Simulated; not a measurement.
## ZrNbB2 under changes of volume

One of the cells (12.561 Å³/atom); the others are scaled copies at fixed shape and fractional positions:

```
Nb Zr B
1.0
     3.19297    0.00000    0.00000
     0.00000    1.71343    4.59196
     0.00000   -1.71343    4.59196
Nb Zr B
1 1 2
Direct
  0.50000 0.86177 0.86177
  0.00000 0.14837 0.14837
  0.00000 0.44188 0.44188
  0.50000 0.54797 0.54797
```

The cell comes from a database or a generator and needn't be the stable form of this composition.

```yaml
Program: an electronic-structure code
Functional: PBEsol
Potentials_or_basis: built-in PAW
Cutoff: "420 eV (not typed: the program's choice for these potentials)"
k_mesh: 8 × 8 × 8
Occupations: fermi-dirac, width 0.05 eV
Spin: no spin polarisation
```

| volume (Å³/atom) | energy over the lowest point (meV/atom) | pressure (GPa) | largest force (eV/Å) |
| --- | --- | --- | --- |
| 11.807 | 8.43 | 7.8 | 0.230 |
| 12.059 | 0.29 | 2.6 | 0.117 |
| 12.310 | 0.00 | -2.2 | 0.038 |
| 12.561 | ? | ? | ? |
| 12.812 | 20.20 | -10.4 | 0.167 |
| 13.064 | 39.37 | -13.9 | 0.248 |
| 13.315 | 63.84 | -17.1 | 0.322 |

Task: What does the run at 12.561 Å³/atom give?

Result: Energy over the lowest point 6.86 meV/atom; pressure -6.5 GPa; largest force 0.080 eV/Å.

Worked out: A Birch-Murnaghan fit of order 3 (a polynomial in V^(-2/3)) to the other rows has its minimum at 12.19 Å³/atom with B0 = V·E''(V) = 231 GPa and B' = 3.8 at fixed shape and positions, which overstates the stiffness. It gives 6.88 meV/atom at 12.561 Å³/atom, against the run's 6.86, and -dE/dV = -6.5 GPa, against -6.5.

Energies are extrapolated to zero smearing.

Caveats: the PAW data sets come from PBE, with cores solved anew for the run's functional, which leaves a small shift of forces and pressure.

Timing: 7 timed runs behind this (PBEsol single point; inputs of 4 atoms) took 5.1 to 7.6 s of wall time each (median 5.5 s), on one thread of Intel Xeon at 2.3 GHz. Launch command: `dft run input.yaml --threads 1 --pin off --max-ram 3584MiB --backend cpu --events-out ev --progress --plain --runs-dir out`. The hosts were shared, so the times are rough. The program was a development build.
